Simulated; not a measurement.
# WCl+ (triplet): trial inputs and their diagnosis

2 inputs are run for WCl+ (triplet) as typed; the log has to tell whether the result can be used and what must change.

Method: the settings change from run to run; program: unnamed code, Gaussian basis.

8 further runs of the same task are left out: 2 that didn't finish, 6 set aside as unsound or not needed.

**1. The system**

The geometry is a PBE0/def2-TZVP stationary point (not a proven minimum) of the parent state, kept for this charge and spin. No spin-orbit coupling is included. Elements past krypton take def2 core potentials.

2 atoms, charge 1, spin multiplicity 3.

Atoms are counted from 1 here; the program's logs count them from 0.

Bond lengths: W1–Cl2 2.244 Å.

**2. Input 1**

in.yaml

```yaml
crystal:
  periodic: [false, false, false]
  atoms:
    - {symbol: W, position_ang: [0.000000, 0.000000, 0.000000]}
    - {symbol: Cl, position_ang: [0.000000, 0.000000, 2.243923]}
basis:
  gaussian: {orbitals: def2-SVP}
total_charge: 1
magnetization: {spin_polarized: false, initial_magnetization: 2}
correlation: {method: afqmc, electrons: outside_noble_gas, diis_vectors: 1}
accuracy: high
```

On the command line:

```console
dft run in.yaml --threads 1 --pin off --events-out ev --progress --plain --max-ram 2393MiB
```

What it wrote:

```text
Error: YAML parse error: error: line 10 column 23: unknown variant `afqmc`, expected one of mp2, rpa, ccsd, ccsd_t, bccd, bccd_t, ccsdt, ccsdt_q, ccsdt_q_b, ccsdtq, fci, sc_nevpt2, fic_nevpt4_sd, fic_mrcisd_q, fic_mrcisd_q_relaxed
  --> <input>:10:23
   |
 8 | total_charge: 1
 9 | magnetization: {spin_polarized: false, initial_magnetization: 2}
10 | correlation: {method: afqmc, electrons: outside_noble_gas, diis_vectors: 1}
   |                       ^ unknown variant `afqmc`, expected one of mp2, rpa, ccsd, ccsd_t, bccd, bccd_t, ccsdt, ccsdt_q, ccsdt_q_b, ccsdtq, fci, sc_nevpt2, fic_nevpt4_sd, fic_mrcisd_q, fic_mrcisd_q_relaxed
11 | accuracy: high
   |
```

It took 0.03 s on 1 thread of Arm Neoverse V2, shared host.

What is wrong: The run was refused. The method's name isn't one that the program knows. To mend it, name one from the list in the message.

**3. Input 2**

in.yaml

```yaml
crystal:
  periodic: [false, false, false]
  atoms:
    - {symbol: W, position_ang: [0.000000, 0.000000, 0.000000]}
    - {symbol: Cl, position_ang: [0.000000, 0.000000, 2.243923]}
basis:
  gaussian: {orbitals: def2-SVP}
total_charge: 1
magnetization: {spin_polarized: false, initial_magnetization: 2}
correlation: {active_space: {window: {electrons: 8, orbitals: 2}}}
accuracy: high
```

Same command.

What it wrote:

```text
Functional definition: HF
  name "HF"
  cite "Fock, Z. Phys. 61, 126 (1930) doi:10.1007/BF01340294"
  parent pbe
  exchange = exact_x
  correlation = 0
940 factors; integrals over basis functions are off by at most 4.0e-9 eV
mean field evaluation 1: about -14292.6984 eV, gradient 3.0e1 eV
mean field evaluation 2: about -14292.7578 eV, gradient 3.0e1 eV
mean field evaluation 4: about -14296.3070 eV, gradient 3.7e0 eV
mean field evaluation 8: about -14296.7324 eV, gradient 6.5e-1 eV
mean field evaluation 16: about -14296.7509 eV, gradient 1.3e-8 eV
mean field evaluation 32: about -14296.8247 eV, gradient 2.5e-1 eV
mean field evaluation 64: about -14296.7509 eV, gradient 4.3e-8 eV
mean field evaluation 96: about -14296.3488 eV, gradient 7.9e-2 eV
mean field evaluation 128: about -14296.6485 eV, gradient 5.3e-1 eV
mean field evaluation 160: about -14296.8655 eV, gradient 5.6e-1 eV
mean field evaluation 192: about -14296.5738 eV, gradient 1.5e0 eV
mean field evaluation 224: about -14296.7639 eV, gradient 2.6e-1 eV
mean field evaluation 256: about -14296.8699 eV, gradient 7.0e-2 eV
mean field evaluation 288: about -14296.4585 eV, gradient 9.9e-1 eV
mean field evaluation 320: about -14296.8596 eV, gradient 3.0e-1 eV
mean field evaluation 352: about -14296.8699 eV, gradient 8.8e-2 eV
mean field evaluation 384: about -14296.5850 eV, gradient 1.0e0 eV
mean field evaluation 416: about -14296.8310 eV, gradient 4.6e-2 eV
mean field evaluation 448: about -14294.0710 eV, gradient 2.5e1 eV
mean field evaluation 480: about -14296.2144 eV, gradient 2.8e0 eV
mean field evaluation 512: about -14296.5031 eV, gradient 1.8e0 eV
mean field evaluation 544: about -14296.5555 eV, gradient 1.6e0 eV
mean field evaluation 576: about -14296.1179 eV, gradient 5.5e-1 eV
mean field -14296.86995994 eV, -525.4002802612 hartree, gradient 2.2e-8 eV, S^2 2.000000; 31 other end points of the search recorded, 0 dependent functions left out
reference -14296.86995994 eV, -525.4002802612 hartree; 16, 14 occupied and 34, 36 virtual orbitals, 940 factors
Error: 8 electrons in 2 orbitals form no window around the highest filled level of the reference
```

Run time: 8 s. Hardware: 1 thread of Arm Neoverse V2, shared host.

**Diagnosis.** The run stopped with an error. The active window can't be built from these electrons and orbitals. Fix: choose counts that fit the spin, the electrons and the basis.

**4. Summary**

| input | level | ended | cause | time |
| --- | --- | --- | --- | --- |
| 1 | 'afqmc'/def2-SVP | refused | the method's name isn't one that the program knows | 0.03 s |
| 2 | CASSCF(8,2)/def2-SVP | stopped by an error | the active window can't be built from these electrons and orbitals | 8 s |

1 refused, 1 stopped by an error.
